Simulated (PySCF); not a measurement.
**C₄H₅F₃O₂: geometry, NMR shifts, spin-spin couplings, electronic excitations and core binding energies**

Wanted: the NMR shifts, spin-spin couplings, electronic excitations and core binding energies of C₄H₅F₃O₂ (`CCOC(=O)C(F)(F)F`), by calculation.

Computed with PySCF 2.14.0, with density-fitted response routines of our own, on a single molecule in the gas phase. Atoms are numbered from 0 throughout.

**Experimental background.**

Wikipedia, Fluorine-19 nuclear magnetic resonance spectroscopy reports: ¹⁹F shift of F6, F7, F8 against CFCl3 (phase not stated) -74 ppm.

From Li, Jin, Rinke, Yang, Golze, J. Chem. Theory Comput. 2022, 18, 7570 (arXiv:2206.05627), for the gas: C1s binding energy of C0 291.47 eV; C1s binding energy of C1 293.19 eV; C1s binding energy of C3 295.8 eV; C1s binding energy of C5 298.93 eV.

The results are compared with them further down.

### Step 1. Starting geometry

14 atoms, charge 0, multiplicity 1; geometry from: GFN2-xTB.

Bonds of the start (Å): C0–C1 1.52, C1–O2 1.44, O2–C3 1.31, C3–O4 1.19, C3–C5 1.56, C5–F6 1.33, C5–F7 1.34, C5–F8 1.34, C0–H9 1.09, C0–H10 1.09, C0–H11 1.09, C1–H12 1.09, C1–H13 1.09.

### Step 2. Optimising the geometry at PBE0-D3(BJ)/def2-SVP

The job: settings as JSON, then the geometry in Å.

```
{"job": {"xc": "PBE0", "basis": "def2-SVP", "d3": "d3bj", "grid": 1, "kind": "geom"}, "charge": 0, "multiplicity": 1}
C     -1.995657    -0.524739     0.682232
C     -1.226406     0.727091     0.292986
O      0.171056     0.604858     0.617289
C      0.927671    -0.060739    -0.220817
O      0.614752    -0.581638    -1.249143
C      2.395121    -0.056536     0.308754
F      3.144819    -0.957392    -0.321034
F      2.959363     1.143871     0.121741
F      2.452634    -0.323709     1.617231
H     -3.053528    -0.366867     0.494386
H     -1.852417    -0.744045     1.737211
H     -1.658373    -1.374249     0.093514
H     -1.319088     0.919061    -0.780081
H     -1.560623     1.594561     0.863591
```

What it wrote:

```text
step   0  E = -604.35640081  max force = 0.017595
step   1  E = -604.35719208  max force = 0.006263
step   2  E = -604.35734366  max force = 0.009491
step   3  E = -604.35757123  max force = 0.003673
step   4  E = -604.35777044  max force = 0.001486
step   5  E = -604.35779057  max force = 0.000533
step   6  E = -604.35780123  max force = 0.000717
step   7  E = -604.35781150  max force = 0.004070
step   8  E = -604.35787453  max force = 0.002754
step   9  E = -604.35791830  max force = 0.000452
step  10  E = -604.35788551  max force = 0.002732
step  11  E = -604.35792185  max force = 0.002753
step  12  E = -604.35799399  max force = 0.000806
step  13  E = -604.35803994  max force = 0.000780
step  14  E = -604.35806872  max force = 0.000248
step  15  E = -604.35809881  max force = 0.000156
step  16  E = -604.35810780  max force = 0.000165
optimisation converged
```

Wall time 3.3 min (1 thread, shared host).

Relaxation path:

```csv
step,energy from step 0 (eV),largest force component (eV/Å)
0,0.0000,0.9048
1,-0.0215,0.3221
2,-0.0257,0.4880
3,-0.0318,0.1889
4,-0.0373,0.0764
5,-0.0378,0.0274
6,-0.0381,0.0369
7,-0.0384,0.2093
8,-0.0401,0.1416
9,-0.0413,0.0232
10,-0.0404,0.1405
11,-0.0414,0.1416
12,-0.0434,0.0414
13,-0.0446,0.0401
14,-0.0454,0.0128
15,-0.0462,0.0080
16,-0.0464,0.0085
```

Distances of close pairs at the start and the end, largest changes first:

```csv
bond,before (Å),after (Å),change (Å)
C3–C5,1.560,1.540,-0.021
C0–H9,1.086,1.100,+0.014
C0–H10,1.087,1.100,+0.013
C0–H11,1.087,1.099,+0.012
C5–F6,1.330,1.320,-0.010
C0–C1,1.520,1.510,-0.010
C5–F7,1.340,1.331,-0.009
O2–C3,1.311,1.319,+0.009
```

The final coordinates are the input of the step that follows.

```csv
at the end point,value
point group (found at 0.08 Å tolerance),C1
"rotational constants (GHz, main isotopes)","3.174, 1.010, 0.951"
dipole moment (D),2.99
```

### Step 3. NMR shieldings: PBE0/pcSseg-1

The job: settings as JSON, then the geometry in Å.

```
{"job": {"kind": "nmr", "xc": "PBE0", "basis": "pcSseg-1"}, "charge": 0, "multiplicity": 1}
C     -1.975701    -0.549103     0.642183
C     -1.232076     0.691604     0.208543
O      0.148392     0.638906     0.599192
C      0.963227    -0.047607    -0.179107
O      0.684331    -0.625409    -1.188569
C      2.390257     0.000466     0.396705
F      3.201032    -0.741517    -0.334689
F      2.842908     1.251605     0.402791
F      2.403415    -0.455282     1.646458
H     -3.044037    -0.444030     0.401656
H     -1.879961    -0.705274     1.726605
H     -1.594804    -1.437079     0.118178
H     -1.281803     0.826879    -0.882093
H     -1.620967     1.592719     0.700463
```

Method: GIAO PBE0/pcSseg-1 NMR shielding, non-relativistic, gas phase.

What it wrote:

```text
coarse grid: 12880 points
cycle   1  E = -604.3940701208  dE =  1.634e+00  |g| = 1.233e+00  |ddm| = 3.304e+00
cycle   2  E = -603.7843409553  dE =  6.097e-01  |g| = 2.264e+00  |ddm| = 1.941e+00
cycle   3  E = -604.6404259710  dE = -8.561e-01  |g| = 3.413e-01  |ddm| = 1.448e+00
cycle   4  E = -604.6588024376  dE = -1.838e-02  |g| = 1.378e-01  |ddm| = 2.757e-01
cycle   5  E = -604.6619295304  dE = -3.127e-03  |g| = 2.589e-02  |ddm| = 7.926e-02
cycle   6  E = -604.6620540213  dE = -1.245e-04  |g| = 7.874e-03  |ddm| = 1.819e-02
cycle   7  E = -604.6620651352  dE = -1.111e-05  |g| = 1.879e-03  |ddm| = 5.058e-03
cycle   8  E = -604.6620656871  dE = -5.519e-07  |g| = 5.258e-04  |ddm| = 1.387e-03
final grid: 128920 points
cycle   9  E = -604.7524309882  dE = -3.239e-05  |g| = 1.214e-02  |ddm| = 2.422e-02
cycle  10  E = -604.7523963578  dE =  3.463e-05  |g| = 1.864e-02  |ddm| = 1.667e-02
cycle  11  E = -604.7524570130  dE = -6.066e-05  |g| = 2.186e-03  |ddm| = 1.036e-02
cycle  12  E = -604.7524578763  dE = -8.632e-07  |g| = 4.270e-04  |ddm| = 1.405e-03
cycle  13  E = -604.7524579020  dE = -2.572e-08  |g| = 1.931e-04  |ddm| = 3.597e-04
cycle  14  E = -604.7524579098  dE = -7.843e-09  |g| = 2.236e-05  |ddm| = 1.372e-04
cycle  15  E = -604.7524579099  dE = -9.641e-11  |g| = 4.937e-06  |ddm| = 2.208e-05
converged SCF energy = -604.7524579099

GIAO shielding tensors (ppm)
atom      isotropic    diamagn.    paramagn.     s11        s22        s33       span
  0 C      169.460     248.755     -79.295    150.310    173.670    184.399     34.089
  1 C      120.994     246.144    -125.150     80.048    117.113    165.820     85.772
  2 O      122.370     403.086    -280.716    -50.059    174.745    242.423    292.482
  3 C       20.830     254.596    -233.766    -80.750     67.501     75.738    156.488
  4 O      -96.803     403.053    -499.856   -361.890   -260.625    332.106    693.996
  5 C       65.041     244.051    -179.010     48.993     63.563     82.567     33.574
  6 F      270.922     467.269    -196.347    198.342    272.116    342.308    143.966
  7 F      262.864     470.745    -207.881    184.361    255.599    348.631    164.270
  8 F      263.739     472.364    -208.625    185.441    256.901    348.875    163.434
  9 H       30.292      27.813       2.479     26.327     27.033     37.517     11.190
 10 H       29.973      29.410       0.562     26.076     28.160     35.681      9.605
 11 H       29.535      30.729      -1.194     24.904     29.658     34.044      9.140
 12 H       26.637      31.153      -4.515     22.710     26.584     30.618      7.907
 13 H       27.421      29.592      -2.171     22.217     27.441     32.604     10.388
```

Wall time 29 s (1 thread, shared host).

The references, computed at this level on geometries of the same kind, shield at (ppm): ¹H TMS 31.27, ¹³C TMS 184.4, ¹⁹F CFCl3 177.2, ¹⁷O H2O 334.6. Their shielding less the atom's gives the shift. The references are single molecules in the gas phase, so shifts against H2O, NH3, PH3, H3PO4 or CFCl3 are not on the usual liquid scales and can be off by tens of ppm. Atoms listed in one row are averaged.

```csv
atoms,environment,σ (ppm),δ (ppm),δ scaled to CDCl3,measured
C3,ester carbonyl carbon,20.8,163.6,158.3,–
C5,CF3 carbon,65.0,119.4,115.4,–
C1,sp3 CH2 bonded to O,121.0,63.4,61.1,–
C0,methyl carbon,169.5,14.9,14.0,–
"H12, H13",hydrogen on an sp3 CH2 bonded to O,27.03,4.24,4.23,–
"H9, H10, H11",hydrogen on a methyl carbon,29.93,1.33,1.48,–
O4,ester carbonyl oxygen,-96.8,431.4,–,–
O2,ester alkoxy oxygen,122.4,212.2,–,–
"F6, F7, F8",fluorine of a CF3 group,265.8,-88.6,–,-74.0
```

The scaled column applies a straight-line fit of computed shieldings to shifts measured in CDCl3, and one for carbons that bear F (root-mean-square error 0.21 ppm for H, 2.0 ppm for C).

Measured data from: Wikipedia, Fluorine-19 nuclear magnetic resonance spectroscopy, against CFCl3.

The run also stored atomic charges by several schemes (e):

```csv
atoms,Mulliken,IAO,Hirshfeld,ESP fit
C0,-0.32,-0.43,-0.12,-0.40
C1,0.00,-0.06,0.02,0.34
O2,-0.46,-0.32,-0.09,-0.46
C3,0.38,0.48,0.19,0.60
O4,-0.38,-0.43,-0.23,-0.47
C5,0.86,0.78,0.25,0.51
"F6, F7, F8",-0.25,-0.26,-0.09,-0.18
```

Mayer bond orders: C0–C1 1.07, C1–O2 0.82, O2–C3 1.14, C3–O4 1.96, C3–C5 0.86, C5–F6 1.04, C5–F7 1.01, C5–F8 1.01.

### Step 4. Spin-spin couplings: B3LYP/pcJ-1

The job, as its differences from that of step 3:

```diff
@@ -1,2 +1,2 @@
-{"job": {"kind": "nmr", "xc": "PBE0", "basis": "pcSseg-1"}, "charge": 0, "multiplicity": 1}
+{"job": {"kind": "j", "xc": "B3LYP", "basis": "pcJ-1"}, "charge": 0, "multiplicity": 1}
 C     -1.975701    -0.549103     0.642183
```

Method: B3LYP/pcJ-1 indirect spin-spin coupling, non-relativistic, gas phase.

What it wrote:

```text
coarse grid: 12880 points
cycle   1  E = -605.0407606552  dE =  1.565e+00  |g| = 1.329e+00  |ddm| = 3.202e+00
cycle   2  E = -604.2135145320  dE =  8.272e-01  |g| = 2.591e+00  |ddm| = 2.100e+00
cycle   3  E = -605.3088170650  dE = -1.095e+00  |g| = 4.091e-01  |ddm| = 1.600e+00
cycle   4  E = -605.3334386965  dE = -2.462e-02  |g| = 1.882e-01  |ddm| = 3.347e-01
cycle   5  E = -605.3391183852  dE = -5.680e-03  |g| = 3.478e-02  |ddm| = 1.034e-01
cycle   6  E = -605.3393395392  dE = -2.212e-04  |g| = 1.067e-02  |ddm| = 2.403e-02
cycle   7  E = -605.3393595494  dE = -2.001e-05  |g| = 2.591e-03  |ddm| = 6.594e-03
cycle   8  E = -605.3393605708  dE = -1.021e-06  |g| = 7.384e-04  |ddm| = 1.806e-03
final grid: 128920 points
cycle   9  E = -605.4329433510  dE = -2.512e-04  |g| = 7.567e-03  |ddm| = 1.927e-02
cycle  10  E = -605.4329337602  dE =  9.591e-06  |g| = 1.021e-02  |ddm| = 9.046e-03
cycle  11  E = -605.4329516416  dE = -1.788e-05  |g| = 1.861e-03  |ddm| = 5.877e-03
cycle  12  E = -605.4329519640  dE = -3.224e-07  |g| = 1.260e-03  |ddm| = 1.656e-03
cycle  13  E = -605.4329522325  dE = -2.685e-07  |g| = 2.658e-04  |ddm| = 7.513e-04
cycle  14  E = -605.4329522457  dE = -1.317e-08  |g| = 2.450e-05  |ddm| = 1.607e-04
cycle  15  E = -605.4329522458  dE = -8.504e-11  |g| = 1.099e-05  |ddm| = 1.953e-05
converged SCF energy = -605.4329522458

Indirect spin-spin couplings (Hz)
  i      j    bonds     total        FC       PSO       DSO        SD
  0 C    8 F    5      0.553     0.548     0.077    -0.036    -0.036
  0 C    9 H    1    131.222   129.390     1.206     0.626         -
  0 C   10 H    1    136.043   134.297     1.075     0.671         -
  0 C   11 H    1    137.986   136.305     0.979     0.702         -
  0 C   12 H    2     -1.960    -1.891     0.085    -0.155         -
  0 C   13 H    2     -1.975    -1.874     0.105    -0.206         -
  1 C    6 F    4      1.741     1.160     0.444    -0.300     0.439
  1 C    7 F    4     -0.351    -0.227     0.075    -0.198    -0.000
  1 C    8 F    4     -0.346    -0.280     0.135    -0.205     0.003
  1 C    9 H    2      2.478     2.438     0.121    -0.082         -
  1 C   10 H    2     -6.345    -6.238    -0.005    -0.102         -
  1 C   11 H    2     -6.386    -6.262    -0.054    -0.069         -
  1 C   12 H    1    152.653   151.837    -0.222     1.038         -
  1 C   13 H    1    155.239   154.416    -0.139     0.962         -
  2 O    6 F    3     -7.164    -3.867    -2.482     0.185    -1.000
  2 O    7 F    3      2.920     1.642     0.821    -0.095     0.551
  2 O    8 F    3      3.013     1.691     1.064    -0.116     0.374
  2 O    9 H    3     -8.797    -8.896    -0.113     0.212         -
  2 O   10 H    3     -1.637    -1.509    -0.042    -0.086         -
  2 O   11 H    3     -1.415    -1.340    -0.056    -0.019         -
  2 O   12 H    2     -1.421    -0.846    -0.599     0.025         -
  2 O   13 H    2    -14.595   -14.203    -0.343    -0.050         -
  3 C    6 F    2     50.642    48.787     0.189     0.293     1.373
  3 C    7 F    2     45.703    45.030    -0.573     0.330     0.915
  3 C    8 F    2     45.202    44.132    -0.369     0.326     1.112
  3 C    9 H    4     -0.337    -0.269     0.202    -0.271         -
  3 C   10 H    4     -0.186    -0.179     0.036    -0.043         -
  3 C   11 H    4     -0.150    -0.060    -0.374     0.284         -
  3 C   12 H    3      3.606     3.952    -0.579     0.232         -
  3 C   13 H    3      8.632     8.698     0.373    -0.440         -
  4 O    6 F    3     -1.021    -0.824     0.701    -0.052    -0.847
  4 O    7 F    3      0.160    -0.764    -1.163     0.162     1.924
  4 O    8 F    3     -1.337    -0.622    -2.141     0.179     1.247
  4 O   11 H    5     -0.282    -0.209     0.139    -0.212         -
  5 C    6 F    1   -345.741  -313.128   -41.447     1.507     7.328
  5 C    7 F    1   -357.185  -332.006   -35.496     1.513     8.805
  5 C    8 F    1   -357.340  -331.675   -35.886     1.517     8.703
  5 C    9 H    5      0.878     0.880     0.194    -0.196         -
  5 C   11 H    5      0.263     0.251    -0.011     0.023         -
  5 C   12 H    4     -0.701    -0.723     0.148    -0.126         -
  5 C   13 H    4      0.167     0.155     0.194    -0.182         -
  6 F    7 F    2     52.825    34.513   -29.878    -0.363    48.552
  6 F    8 F    2     46.888    32.616   -32.984    -0.354    47.609
  6 F    9 H    6      0.244     0.268     0.852    -0.880     0.004
  6 F   13 H    5      0.743     0.729     1.203    -1.240     0.051
  7 F    8 F    2     96.446    41.743    -2.999    -0.301    58.003
  7 F   12 H    5      0.337     0.288     0.643    -0.520    -0.074
  7 F   13 H    5      0.358     0.404     0.394    -0.446     0.006
  8 F   12 H    5      1.154     1.098     1.216    -1.153    -0.007
  8 F   13 H    5     -0.203    -0.185     0.733    -0.732    -0.018
  9 H   10 H    2    -15.246   -15.335     2.596    -2.507         -
  9 H   11 H    2    -15.556   -15.654     2.486    -2.387         -
  9 H   12 H    3      1.921     1.983     0.335    -0.397         -
  9 H   13 H    3      2.737     2.820     0.353    -0.436         -
 10 H   11 H    2    -12.211   -12.323     2.440    -2.328         -
 10 H   12 H    3     15.625    15.732     2.593    -2.700         -
 10 H   13 H    3      4.835     4.927     0.376    -0.469         -
 11 H   12 H    3      5.890     5.970     0.026    -0.107         -
 11 H   13 H    3     16.421    16.542     2.618    -2.739         -
 12 H   13 H    2    -11.822   -11.881     2.029    -1.970         -
```

Run time: 78 s. Hardware: 1 thread, shared host.

A choice of the couplings up to four bonds, sorted by the number of bonds, with means over like pairs; isotopes 13C, 19F, 1H, 17O:

```csv
pair,bonds,J (Hz),Fermi contact (Hz)
C5–F6,1,-353.4,-325.6
C1–H12,1,153.9,153.1
C0–H9,1,135.1,133.3
F6–F7,2,65.4,36.3
C3–F6,2,47.2,46.0
H9–H10,2,-14.3,-14.4
H12–H13,2,-11.8,-11.9
O2–H12,2,-8.0,-7.5
C1–H9,2,-3.4,-3.4
C0–H12,2,-2.0,-1.9
H9–H12,3,7.9,8.0
C3–H12,3,6.1,6.3
O2–H9,3,-3.9,-3.9
```

The spin-dipole term was solved for some atoms only; pairs without it lack that part.

The response was solved for the nuclei of F, H alone, so couplings that need other nuclei can be missing.

Quadrupole couplings from the field gradients of the same density:

```csv
atom,isotope,eQq/h (MHz),η
O4,17O,9.953,0.27
O2,17O,-9.885,0.29
```

Joined with the shifts from before (PBE0/pcSseg-1, scaled to CDCl3), the couplings predict the line list below for 400 MHz. H–H couplings in it are scaled by factors fitted to measured ones, so they differ from the table.

¹H NMR δ 4.23 (q, J = 7.2 Hz, 2H), 1.48 (t, J = 7.2 Hz, 3H). The letters are first-order; like nuclei with unlike couplings give more lines.

### Step 5. Excited states and response: CAM-B3LYP/def2-SVPD

The job, as its differences from that of step 4:

```diff
@@ -1,2 +1,2 @@
-{"job": {"kind": "j", "xc": "B3LYP", "basis": "pcJ-1"}, "charge": 0, "multiplicity": 1}
+{"job": {"kind": "uv", "xc": "CAM-B3LYP", "basis": "def2-SVPD", "ip": true}, "charge": 0, "multiplicity": 1}
 C     -1.975701    -0.549103     0.642183
```

With the program's defaults for keys left out, this is: TDDFT CAM-B3LYP/def2-SVPD, vertical, gas phase, core orbitals frozen in the response.

What it wrote:

```text
coarse grid: 12880 points
cycle   1  E = -604.4084502063  dE =  1.732e+00  |g| = 1.275e+00  |ddm| = 5.045e+00
cycle   2  E = -604.0631210882  dE =  3.453e-01  |g| = 1.960e+00  |ddm| = 2.903e+00
cycle   3  E = -604.7061448821  dE = -6.430e-01  |g| = 2.266e-01  |ddm| = 1.825e+00
cycle   4  E = -604.7135139397  dE = -7.369e-03  |g| = 1.106e-01  |ddm| = 2.896e-01
cycle   5  E = -604.7156233486  dE = -2.109e-03  |g| = 1.682e-02  |ddm| = 1.063e-01
cycle   6  E = -604.7156770160  dE = -5.367e-05  |g| = 5.247e-03  |ddm| = 2.868e-02
cycle   7  E = -604.7156830755  dE = -6.060e-06  |g| = 1.716e-03  |ddm| = 8.095e-03
final grid: 128920 points
cycle   8  E = -604.8147681651  dE = -3.479e-05  |g| = 3.965e-03  |ddm| = 6.693e-02
cycle   9  E = -604.8147671606  dE =  1.004e-06  |g| = 4.813e-03  |ddm| = 1.097e-02
cycle  10  E = -604.8147713448  dE = -4.184e-06  |g| = 5.988e-04  |ddm| = 4.856e-03
cycle  11  E = -604.8147714026  dE = -5.781e-08  |g| = 3.005e-04  |ddm| = 8.468e-04
cycle  12  E = -604.8147714180  dE = -1.539e-08  |g| = 9.736e-05  |ddm| = 3.470e-04
cycle  13  E = -604.8147714200  dE = -2.012e-09  |g| = 1.734e-05  |ddm| = 1.134e-04
cycle  14  E = -604.8147714201  dE = -9.118e-11  |g| = 4.336e-06  |ddm| = 3.775e-05
converged SCF energy = -604.8147714201

Static polarisability (au): isotropic 58.337, principal 50.879 56.952 67.179

Singlet excitations
state   eV       nm        f      main configurations
  1   5.7298    216.4   0.00089   H->L 0.95
  2   7.9023    156.9   0.12367   H-1->L 0.92
  3   8.1946    151.3   0.00022   H-2->L 0.65, H-3->L 0.21
  4   8.7314    142.0   0.03992   H->L+1 0.75, H->L+4 0.10
  5   9.1265    135.9   0.01092   H-1->L+1 0.84
  6   9.1584    135.4   0.00773   H-3->L 0.48, H-2->L 0.26
  7   9.6481    128.5   0.00294   H-2->L+1 0.71, H->L+2 0.11
  8   9.7162    127.6   0.00212   H->L+2 0.36, H->L+3 0.34
  9   9.8435    126.0   0.02015   H->L+3 0.49, H->L+2 0.22, H->L+4 0.10
 10   9.9802    124.2   0.02238   H->L+4 0.34, H-4->L 0.11, H-1->L+2 0.08

Triplet excitations (Tamm-Dancoff, eV): 5.1798 5.7781 7.7524 8.3031
Vertical ionisation energy (delta-SCF) = 11.5093 eV
```

Wall time 4 min (1 thread, shared host).

The orbitals next to the gap, with their largest atomic shares:

```csv
orbital,eV,atoms
HOMO−3,-12.62,"C0 26 %, O2 20 %, H9 12 %"
HOMO−2,-11.77,"C1 24 %, C0 19 %, O2 15 %"
HOMO−1,-11.06,"O2 41 %, O4 25 %, C0 10 %"
HOMO,-10.56,"O4 61 %, O2 10 %, C3 9 %"
LUMO,0.20,"C3 35 %, O4 30 %, O2 14 %"
LUMO+1,1.08,"C0 18 %, C1 15 %, C3 11 %"
LUMO+2,1.81,"C0 13 %, F7 11 %, C5 11 %"
```

With each of the 10 states as a Gaussian band of 0.4 eV half-width at 1/e, the curve within the window shown has maxima at 157 nm (ε 5,000), 141 nm (ε 2,000), 126 nm (ε 1,800) L/(mol cm). Beyond the last state computed it falls off for lack of states. The curve at chosen wavelengths:

nm, ε (L/mol/cm) and a bar:
```
      121        786 #####
      126       1842 ############
      131       1139 #######
      136       1399 #########
      140       1922 ############
      145       1789 ###########
      150       2470 ################
      155       4672 ##############################
      160       4483 #############################
      165       2128 ##############
      169        763 #####
      174        135 #
      179         16 
      184          1 
      189          1 
      194          2 
      198          6 
      203         14 
      208         25 
      213         34 
      218         36 
      223         31 
      227         24 
      232         15 
      237          8 
      242          4
```

Further results of this job:

```csv
property,computed
dipole moment (D),3.26
polarisability (Å³),8.64
HOMO–LUMO gap (eV),10.77
−ε(HOMO) (eV),10.56
```

(Part 1 of 2 ends here.)
